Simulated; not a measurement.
**C₃H₁₁BFN: one molecule under many settings**

Aim: run C₃H₁₁BFN under a spread of inputs, and see what each costs and gives.

The runs use an electronic-structure code, Gaussian basis; the settings change from run to run.

## 1. The molecule

The geometry comes from an earlier relaxation with PBE0-D4 in a triple-zeta def2 set; it is a stationary point, not always the lowest conformer.

SMILES `C[NH2+][B-](C)(C)F`, 17 atoms, charge 0, spin multiplicity 1.

Atoms are counted from 1 here; the program's logs count them from 0.

Bond lengths: C1–N2 1.469 Å, C1–H7 1.091 Å, C1–H8 1.088 Å, C1–H9 1.088 Å, N2–B3 1.677 Å, N2–H10 1.015 Å, N2–H11 1.017 Å, B3–C4 1.608 Å, B3–C5 1.606 Å, B3–F6 1.414 Å, C4–H12 1.097 Å, C4–H13 1.094 Å, C4–H14 1.098 Å, C5–H15 1.095 Å, C5–H16 1.097 Å, C5–H17 1.094 Å. Angles: N2–C1–H7 111.5°, N2–C1–H8 108.0°, N2–C1–H9 108.9°, H7–C1–H8 110.0°, H7–C1–H9 109.6°, H8–C1–H9 108.7°, C1–N2–B3 115.6°, C1–N2–H10 110.8°, C1–N2–H11 109.9°, B3–N2–H10 108.4°, B3–N2–H11 105.0°, H10–N2–H11 106.7°, N2–B3–C4 104.9°, N2–B3–C5 108.1°, N2–B3–F6 101.3°, C4–B3–C5 116.0°, C4–B3–F6 112.3°, C5–B3–F6 112.8° and more.

## 2. B2GP-PLYP/def2-TZVPP

This run has relativity set to scalar, the search for lower states set to off.

Input file in.yaml:

```yaml
crystal:
  periodic: [false, false, false]
  atoms:
    - {symbol: C, position_ang: [-1.531601, -1.329397, -0.494588]}
    - {symbol: N, position_ang: [-0.101644, -0.994447, -0.452422]}
    - {symbol: B, position_ang: [0.257070, 0.616626, -0.156393]}
    - {symbol: C, position_ang: [1.858897, 0.709267, -0.265828]}
    - {symbol: C, position_ang: [-0.375598, 1.014323, 1.265584]}
    - {symbol: F, position_ang: [-0.393054, 1.248017, -1.241138]}
    - {symbol: H, position_ang: [-1.692532, -2.359466, -0.816588]}
    - {symbol: H, position_ang: [-2.018191, -0.642835, -1.184713]}
    - {symbol: H, position_ang: [-1.956100, -1.187287, 0.497051]}
    - {symbol: H, position_ang: [0.380908, -1.561520, 0.238003]}
    - {symbol: H, position_ang: [0.328187, -1.199085, -1.350861]}
    - {symbol: H, position_ang: [2.383570, 0.136266, 0.508219]}
    - {symbol: H, position_ang: [2.176054, 1.749568, -0.147602]}
    - {symbol: H, position_ang: [2.240741, 0.378740, -1.240542]}
    - {symbol: H, position_ang: [-1.470632, 0.987980, 1.279202]}
    - {symbol: H, position_ang: [-0.015443, 0.390976, 2.093180]}
    - {symbol: H, position_ang: [-0.089531, 2.041972, 1.509436]}
basis:
  gaussian: {orbitals: def2-TZVPP}
hamiltonian: {xc: {name: B2GP-PLYP}, pseudopotentials: {relativity: scalar}}
scf: {lower_state_search: off}
output: {forces: true}
```

Launch:

```sh
$ dft run in.yaml --threads 4 --pin off --events-out ev --progress --plain --max-ram 11315MiB
```

What it wrote:

```text
Functional definition: B2GP-PLYP
  name "B2GP-PLYP"
  cite "Karton, Tarnopolsky, Lamère, Schatz & Martin, J. Phys. Chem. A 112, 12868 (2008) doi:10.1021/jp801805p"
  cite "Becke, Phys. Rev. A 38, 3098 (1988) doi:10.1103/PhysRevA.38.3098"
  cite "Lee, Yang & Parr, Phys. Rev. B 37, 785 (1988) doi:10.1103/PhysRevB.37.785"
  parameter a = 0.65
  parameter c = 0.36
  exchange = (1 - a)*b88_x + a*exact_x
  correlation = (1 - c)*lyp_c + c*(mp2_os + mp2_ss)
these checks for a lower state are left out or cut short: starts, cluster_reference, orbital_swaps, neighbouring_geometries, increment
1981 factors; integrals over basis functions are off by at most 1.1e-3 eV
mean field evaluation 1: about -8155.1528 eV, gradient 6.1e1 eV
mean field evaluation 2: about -8155.2850 eV, gradient 6.1e1 eV
mean field evaluation 4: about -8163.3337 eV, gradient 4.1e0 eV
mean field evaluation 8: about -8163.3786 eV, gradient 4.2e-1 eV
mean field evaluation 16: about -8163.3789 eV, gradient 1.4e-4 eV
mean field -8163.37892862 eV, -299.9986422899 hartree, gradient 6.7e-6 eV, S^2 0.000000; 0 other end points of the search recorded, 0 dependent functions left out
6 core orbitals not correlated: weight in the atoms' cores, before any rotation towards them, 1.000 or more for the frozen orbitals, at most 0.000 for the correlated occupied ones
reference -8163.37907550 eV, -299.9986476874 hartree; 19, 19 occupied and 315, 315 virtual orbitals, 1981 factors
second order -35.02714771 eV of doubles, -0.00000000 eV of singles
the calculation of the forces begins
Total energy: -8175.98884867 eV, -300.4620483043 hartree
Relativity: scalar
Atom 0 at    -1.531601    -1.329397    -0.494588 Å, force    -0.350054    -0.065463    -0.011418 eV/Å
Atom 1 at    -0.101644    -0.994447    -0.452422 Å, force     0.245679    -0.086835    -0.027291 eV/Å
Atom 2 at     0.257070     0.616626    -0.156393 Å, force     0.060785     0.033676     0.062837 eV/Å
Atom 3 at     1.858897     0.709267    -0.265828 Å, force     0.166842     0.043652    -0.011451 eV/Å
Atom 4 at    -0.375598     1.014323     1.265584 Å, force    -0.067941     0.071512     0.142777 eV/Å
Atom 5 at    -0.393054     1.248017    -1.241138 Å, force    -0.025769     0.019093    -0.039812 eV/Å
Atom 6 at    -1.692532    -2.359466    -0.816588 Å, force     0.030425     0.169484     0.053183 eV/Å
Atom 7 at    -2.018191    -0.642835    -1.184713 Å, force     0.086133    -0.121575     0.109093 eV/Å
Atom 8 at    -1.956100    -1.187287     0.497051 Å, force     0.078131    -0.033605    -0.162846 eV/Å
Atom 9 at     0.380908    -1.561520     0.238003 Å, force    -0.062709     0.054376    -0.103412 eV/Å
Atom 10 at     0.328187    -1.199085    -1.350861 Å, force    -0.056282     0.007348     0.124867 eV/Å
Atom 11 at     2.383570     0.136266     0.508219 Å, force    -0.075858     0.069682    -0.106550 eV/Å
Atom 12 at     2.176054     1.749568    -0.147602 Å, force    -0.040381    -0.137821    -0.017412 eV/Å
Atom 13 at     2.240741     0.378740    -1.240542 Å, force    -0.058075     0.038393     0.135240 eV/Å
Atom 14 at    -1.470632     0.987980     1.279202 Å, force     0.157133    -0.001244    -0.001628 eV/Å
Atom 15 at    -0.015443     0.390976     2.093180 Å, force    -0.050409     0.075423    -0.114366 eV/Å
Atom 16 at    -0.089531     2.041972     1.509436 Å, force    -0.037649    -0.136097    -0.031812 eV/Å
Dipole moment:    -0.155820    -1.060968     0.018104 e Å
Checks for a lower state left out: starts, cluster_reference, orbital_swaps, neighbouring_geometries, increment
```

Wall time 31 s (4 threads of Arm Neoverse V2, shared host); peak memory 1.4 GiB.

Largest force 0.356 eV/Å, dipole 5.15 D.

## 3. CAM-B3LYP/STO-3G

Set apart from the defaults: unrestricted orbitals, D3(BJ) dispersion.

in.yaml: that of step 2 with these lines changed.

```diff
@@ -21,5 +21,4 @@
 basis:
-  gaussian: {orbitals: def2-TZVPP}
-hamiltonian: {xc: {name: B2GP-PLYP}, pseudopotentials: {relativity: scalar}}
-scf: {lower_state_search: off}
-output: {forces: true}
+  gaussian: {orbitals: STO-3G}
+magnetization: {spin_polarized: true, initial_magnetization: 0}
+hamiltonian: {xc: {name: CAM-B3LYP}, dispersion: d3bj}
```

Launched as before.

What it wrote:

```text
Functional definition: CAM-B3LYP
  name "CAM-B3LYP"
  cite "Yanai, Tew & Handy, Chem. Phys. Lett. 393, 51 (2004) doi:10.1016/j.cplett.2004.06.011"
  cite "Iikura, Tsuneda, Yanai & Hirao, J. Chem. Phys. 115, 3540 (2001) doi:10.1063/1.1383587"
  cite "Becke, Phys. Rev. A 38, 3098 (1988) doi:10.1103/PhysRevA.38.3098"
  cite "Lee, Yang & Parr, Phys. Rev. B 37, 785 (1988) doi:10.1103/PhysRevB.37.785"
  cite "Vosko, Wilk & Nusair, Can. J. Phys. 58, 1200 (1980) doi:10.1139/p80-159"
  parameter alpha = 0.19
  parameter beta = 0.46
  parameter omega = 0.33/bohr
  parameter ac = 0.81
  # Exact exchange under (alpha + beta erf(omega r))/r, Becke's under what is left of 1/r.
  exchange = (1 - alpha - beta)*b88_x + beta*b88_x_sr(omega) + alpha*exact_x + beta*exact_x_lr(omega)
  correlation = (1 - ac)*vwn5_c + ac*lyp_c
580 factors; integrals over basis functions are off by at most 8.5e-5 eV
240 factors; integrals over basis functions are off by at most 2.4e-6 eV
mean field evaluation 1: about -8063.8516 eV, gradient 1.4e1 eV
mean field evaluation 2: about -8064.8327 eV, gradient 8.8e0 eV
mean field evaluation 4: about -8065.2763 eV, gradient 4.0e-1 eV
mean field evaluation 8: about -8065.2028 eV, gradient 2.6e-3 eV
mean field -8065.20276779 eV, -296.3907349257 hartree, gradient 2.7e-5 eV, S^2 0.000000; 0 other end points of the search recorded, 0 dependent functions left out
reference -8065.20287380 eV, -296.3907388213 hartree; 25, 25 occupied and 16, 16 virtual orbitals, 580 factors
Total energy: -8065.46399327 eV, -296.4003347848 hartree
```

Run time: 1 s. Hardware: 4 threads of Arm Neoverse V2, shared host.

⟨S²⟩ 0.000.

## 4. SVWN5/x2c-TZVPPall

Options: finite nuclei, relativity set to scalar, the search for lower states set to off.

in.yaml: that of step 3 with these lines changed.

```diff
@@ -21,4 +21,4 @@
 basis:
-  gaussian: {orbitals: STO-3G}
-magnetization: {spin_polarized: true, initial_magnetization: 0}
-hamiltonian: {xc: {name: CAM-B3LYP}, dispersion: d3bj}
+  gaussian: {orbitals: x2c-TZVPPall, nuclear_model: gaussian}
+hamiltonian: {xc: {name: SVWN5}, pseudopotentials: {relativity: scalar}}
+scf: {lower_state_search: off}
```

The command is unchanged.

What it wrote:

```text
Functional definition: SVWN5
  name "SVWN5"
  cite "Dirac, Proc. Camb. Phil. Soc. 26, 376 (1930) doi:10.1017/S0305004100016108"
  cite "Slater, Phys. Rev. 81, 385 (1951) doi:10.1103/PhysRev.81.385"
  cite "Vosko, Wilk & Nusair, Can. J. Phys. 58, 1200 (1980) doi:10.1139/p80-159"
  exchange = slater_x
  correlation = vwn5_c
these checks for a lower state are left out or cut short: stability, starts, cluster_reference, orbital_swaps, neighbouring_geometries, increment
1670 factors; their error is unknown
mean field evaluation 1: about -8090.3965 eV, gradient 1.1e2 eV
mean field evaluation 2: about -8033.0327 eV, gradient 1.8e2 eV
mean field evaluation 4: about -8115.3537 eV, gradient 1.4e1 eV
mean field evaluation 8: about -8115.7789 eV, gradient 4.0e-1 eV
mean field evaluation 16: about -8115.7446 eV, gradient 5.4e-4 eV
mean field -8115.74462072 eV, -298.2481137622 hartree, gradient 3.9e-6 eV, S^2 0.000000; 0 other end points of the search recorded, 0 dependent functions left out
reference -8115.74466646 eV, -298.2481154430 hartree; 25, 25 occupied and 315, 315 virtual orbitals, 1670 factors
Total energy: -8115.74466646 eV, -298.2481154430 hartree
Relativity: scalar
Checks for a lower state left out: stability, starts, cluster_reference, orbital_swaps, neighbouring_geometries, increment
```

It took 1.8 s on 4 threads of Arm Neoverse V2, shared host; peak memory 0.5 GiB.

## 5. B2PLYP/def2-mTZVPP

Set apart from the defaults: charge -1, multiplicity 2, relativity set to scalar.

in.yaml: that of step 4 with these lines changed.

```diff
@@ -21,4 +21,6 @@
 basis:
-  gaussian: {orbitals: x2c-TZVPPall, nuclear_model: gaussian}
-hamiltonian: {xc: {name: SVWN5}, pseudopotentials: {relativity: scalar}}
-scf: {lower_state_search: off}
+  gaussian: {orbitals: def2-mTZVPP}
+total_charge: -1
+magnetization: {spin_polarized: true, initial_magnetization: 1}
+hamiltonian: {xc: {name: B2PLYP}, pseudopotentials: {relativity: scalar}}
+output: {forces: true}
```

Launched as before.

What it wrote:

```text
Functional definition: B2PLYP
  name "B2PLYP"
  cite "Grimme, J. Chem. Phys. 124, 034108 (2006) doi:10.1063/1.2148954"
  cite "Becke, Phys. Rev. A 38, 3098 (1988) doi:10.1103/PhysRevA.38.3098"
  cite "Lee, Yang & Parr, Phys. Rev. B 37, 785 (1988) doi:10.1103/PhysRevB.37.785"
  parameter a = 0.53
  parameter c = 0.27
  exchange = (1 - a)*b88_x + a*exact_x
  correlation = (1 - c)*lyp_c + c*(mp2_os + mp2_ss)
1657 factors; integrals over basis functions are off by at most 1.3e-3 eV
mean field evaluation 1: about -8159.5898 eV, gradient 3.2e1 eV
mean field evaluation 2: about -8159.6326 eV, gradient 3.2e1 eV
mean field evaluation 4: about -8164.5654 eV, gradient 2.2e0 eV
mean field evaluation 8: about -8164.6166 eV, gradient 3.8e-1 eV
mean field evaluation 16: about -8164.6194 eV, gradient 1.8e-3 eV
mean field evaluation 32: about -8163.8006 eV, gradient 3.8e0 eV
a density is far from that of the atoms, so the factors are made again for it
1691 factors; integrals over basis functions are off by at most 1.3e-3 eV
mean field evaluation 64: about -8164.6193 eV, gradient 1.9e-5 eV
mean field -8164.61933790 eV, -300.0442264902 hartree, gradient 9.0e-6 eV, S^2 0.751014; 3 other end points of the search recorded, 0 dependent functions left out
6 core orbitals not correlated: weight in the atoms' cores, before any rotation towards them, 1.000 or more for the frozen orbitals, at most 0.000 for the correlated occupied ones
reference -8164.61953873 eV, -300.0442338705 hartree; 20, 19 occupied and 153, 154 virtual orbitals, 1691 factors
second order -33.04912371 eV of doubles, -0.00000000 eV of singles
the calculation of the forces begins
Total energy: -8173.54280213 eV, -300.3721577521 hartree
Relativity: scalar
Atom 0 at    -1.531601    -1.329397    -0.494588 Å, force    -0.366334    -0.081473    -0.145935 eV/Å
Atom 1 at    -0.101644    -0.994447    -0.452422 Å, force    -0.613810     1.472904     0.032001 eV/Å
Atom 2 at     0.257070     0.616626    -0.156393 Å, force     0.284885    -1.294109     0.074770 eV/Å
Atom 3 at     1.858897     0.709267    -0.265828 Å, force     0.013943     0.045681     0.117749 eV/Å
Atom 4 at    -0.375598     1.014323     1.265584 Å, force     0.120039     0.041033     0.161831 eV/Å
Atom 5 at    -0.393054     1.248017    -1.241138 Å, force    -0.266717     0.651004    -0.379817 eV/Å
Atom 6 at    -1.692532    -2.359466    -0.816588 Å, force     0.071606     0.017843     0.043529 eV/Å
Atom 7 at    -2.018191    -0.642835    -1.184713 Å, force     0.031926    -0.038678    -0.067230 eV/Å
Atom 8 at    -1.956100    -1.187287     0.497051 Å, force     0.089983    -0.102314     0.078255 eV/Å
Atom 9 at     0.380908    -1.561520     0.238003 Å, force     0.601415    -0.731418     1.161925 eV/Å
Atom 10 at     0.328187    -1.199085    -1.350861 Å, force     0.275842    -0.177913    -0.875799 eV/Å
Atom 11 at     2.383570     0.136266     0.508219 Å, force    -0.177453    -0.115704     0.007614 eV/Å
Atom 12 at     2.176054     1.749568    -0.147602 Å, force     0.000702     0.267294     0.019236 eV/Å
Atom 13 at     2.240741     0.378740    -1.240542 Å, force    -0.116060    -0.077369     0.018908 eV/Å
Atom 14 at    -1.470632     0.987980     1.279202 Å, force    -0.020460    -0.020429    -0.032860 eV/Å
Atom 15 at    -0.015443     0.390976     2.093180 Å, force     0.031875    -0.092373    -0.213141 eV/Å
Atom 16 at    -0.089531     2.041972     1.509436 Å, force     0.038618     0.236022    -0.001037 eV/Å
Dipole moment:    -0.582191    -0.230217    -0.202499 e Å
```

Wall time 31 s (4 threads of Arm Neoverse V2, shared host); peak memory 1 GiB.

Largest force 1.596 eV/Å, ⟨S²⟩ 0.751.

## 6. B3LYP/def2-mTZVP

Options: atoms shaken by 0.08 Å, D4 dispersion, the search for lower states set to full.

Input file in.yaml:

```yaml
crystal:
  periodic: [false, false, false]
  atoms:
    - {symbol: C, position_ang: [-1.492159, -1.389034, -0.606580]}
    - {symbol: N, position_ang: [-0.130163, -1.064646, -0.358559]}
    - {symbol: B, position_ang: [0.234999, 0.684955, -0.162436]}
    - {symbol: C, position_ang: [1.739684, 0.816100, -0.186193]}
    - {symbol: C, position_ang: [-0.429600, 0.983268, 1.201348]}
    - {symbol: F, position_ang: [-0.411150, 1.183241, -1.209197]}
    - {symbol: H, position_ang: [-1.649234, -2.246377, -0.775928]}
    - {symbol: H, position_ang: [-2.127063, -0.591848, -1.094448]}
    - {symbol: H, position_ang: [-2.068251, -1.169567, 0.475273]}
    - {symbol: H, position_ang: [0.302074, -1.527668, 0.304373]}
    - {symbol: H, position_ang: [0.353762, -1.255461, -1.404612]}
    - {symbol: H, position_ang: [2.384624, 0.084342, 0.579608]}
    - {symbol: H, position_ang: [1.963895, 1.868489, -0.178827]}
    - {symbol: H, position_ang: [2.218158, 0.355753, -1.237120]}
    - {symbol: H, position_ang: [-1.559311, 1.013899, 1.272020]}
    - {symbol: H, position_ang: [-0.010714, 0.432443, 2.163893]}
    - {symbol: H, position_ang: [-0.098979, 1.956878, 1.476392]}
basis:
  gaussian: {orbitals: def2-mTZVP}
hamiltonian: {xc: {name: B3LYP}, dispersion: d4}
scf: {lower_state_search: full}
```

Same command.

What it wrote:

```text
Functional definition: B3LYP
  name "B3LYP"
  cite "Stephens, Devlin, Chabalowski & Frisch, J. Phys. Chem. 98, 11623 (1994) doi:10.1021/j100096a001"
  cite "Becke, Phys. Rev. A 38, 3098 (1988) doi:10.1103/PhysRevA.38.3098"
  cite "Lee, Yang & Parr, Phys. Rev. B 37, 785 (1988) doi:10.1103/PhysRevB.37.785"
  cite "Vosko, Wilk & Nusair, Can. J. Phys. 58, 1200 (1980) doi:10.1139/p80-159"
  parameter a0 = 0.2
  parameter ax = 0.72
  parameter ac = 0.81
  exchange = (1 - a0 - ax)*slater_x + ax*b88_x + a0*exact_x
  correlation = (1 - ac)*vwn_rpa_c + ac*lyp_c
1491 factors; their error is unknown
mean field evaluation 1: about -8156.3714 eV, gradient 9.4e1 eV
mean field evaluation 2: about -8134.9603 eV, gradient 1.3e2 eV
mean field evaluation 4: about -8175.6995 eV, gradient 7.1e0 eV
mean field evaluation 8: about -8175.7962 eV, gradient 1.6e-1 eV
mean field evaluation 16: about -8175.7405 eV, gradient 6.2e-4 eV
mean field -8175.74052525 eV, -300.4529225869 hartree, gradient 4.0e-5 eV, S^2 0.000000; 0 other end points of the search recorded, 0 dependent functions left out
reference -8175.74083740 eV, -300.4529340582 hartree; 25, 25 occupied and 122, 122 virtual orbitals, 1491 factors
Total energy: -8176.27382468 eV, -300.4725209795 hartree
```

Wall time 1.9 s (4 threads of Arm Neoverse V2, shared host); peak memory 0.3 GiB.

## 7. B3LYP/aug-pcseg-2

This run has atoms shaken by 0.15 Å, D4 dispersion, relativity set to scalar.

Input file in.yaml:

```yaml
crystal:
  periodic: [false, false, false]
  atoms:
    - {symbol: C, position_ang: [-1.432081, -1.252712, -0.516063]}
    - {symbol: N, position_ang: [0.011586, -1.216798, -0.352160]}
    - {symbol: B, position_ang: [0.454842, 0.607439, -0.366086]}
    - {symbol: C, position_ang: [1.793806, 0.506935, -0.058123]}
    - {symbol: C, position_ang: [-0.300706, 1.056910, 1.244276]}
    - {symbol: F, position_ang: [-0.454071, 1.223606, -1.035973]}
    - {symbol: H, position_ang: [-1.670217, -2.675182, -0.807979]}
    - {symbol: H, position_ang: [-1.961071, -0.407042, -1.476535]}
    - {symbol: H, position_ang: [-2.093715, -1.265141, 0.528933]}
    - {symbol: H, position_ang: [0.226616, -1.565175, 0.294471]}
    - {symbol: H, position_ang: [0.438740, -1.136422, -1.341442]}
    - {symbol: H, position_ang: [2.310188, 0.151399, 0.717625]}
    - {symbol: H, position_ang: [2.227431, 1.840950, -0.155063]}
    - {symbol: H, position_ang: [2.291085, 0.436604, -1.073207]}
    - {symbol: H, position_ang: [-1.397227, 0.710431, 1.405402]}
    - {symbol: H, position_ang: [-0.116396, 0.460406, 2.139210]}
    - {symbol: H, position_ang: [-0.016778, 2.135939, 1.729253]}
basis:
  gaussian: {orbitals: aug-pcseg-2}
hamiltonian: {xc: {name: B3LYP}, dispersion: d4, pseudopotentials: {relativity: scalar}}
```

Launched as before.

What it wrote:

```text
Functional definition: B3LYP
  name "B3LYP"
  cite "Stephens, Devlin, Chabalowski & Frisch, J. Phys. Chem. 98, 11623 (1994) doi:10.1021/j100096a001"
  cite "Becke, Phys. Rev. A 38, 3098 (1988) doi:10.1103/PhysRevA.38.3098"
  cite "Lee, Yang & Parr, Phys. Rev. B 37, 785 (1988) doi:10.1103/PhysRevB.37.785"
  cite "Vosko, Wilk & Nusair, Can. J. Phys. 58, 1200 (1980) doi:10.1139/p80-159"
  parameter a0 = 0.2
  parameter ax = 0.72
  parameter ac = 0.81
  exchange = (1 - a0 - ax)*slater_x + ax*b88_x + a0*exact_x
  correlation = (1 - ac)*vwn_rpa_c + ac*lyp_c
1866 factors; their error is unknown
mean field evaluation 1: about -8148.8300 eV, gradient 1.1e2 eV
mean field evaluation 2: about -8055.8868 eV, gradient 1.9e2 eV
mean field evaluation 4: about -8173.5617 eV, gradient 1.2e1 eV
mean field evaluation 8: about -8173.8796 eV, gradient 3.0e-1 eV
mean field evaluation 16: about -8173.8426 eV, gradient 9.6e-4 eV
mean field -8173.84262661 eV, -300.3831760985 hartree, gradient 4.4e-5 eV, S^2 0.000000; 0 other end points of the search recorded, 0 dependent functions left out
reference -8173.84302195 eV, -300.3831906268 hartree; 25, 25 occupied and 504, 504 virtual orbitals, 1866 factors
Total energy: -8174.42013985 eV, -300.4043993186 hartree
Relativity: scalar
```

Wall time 14 s (4 threads of Arm Neoverse V2, shared host); peak memory 1.6 GiB.

[end of part 1 of 2]
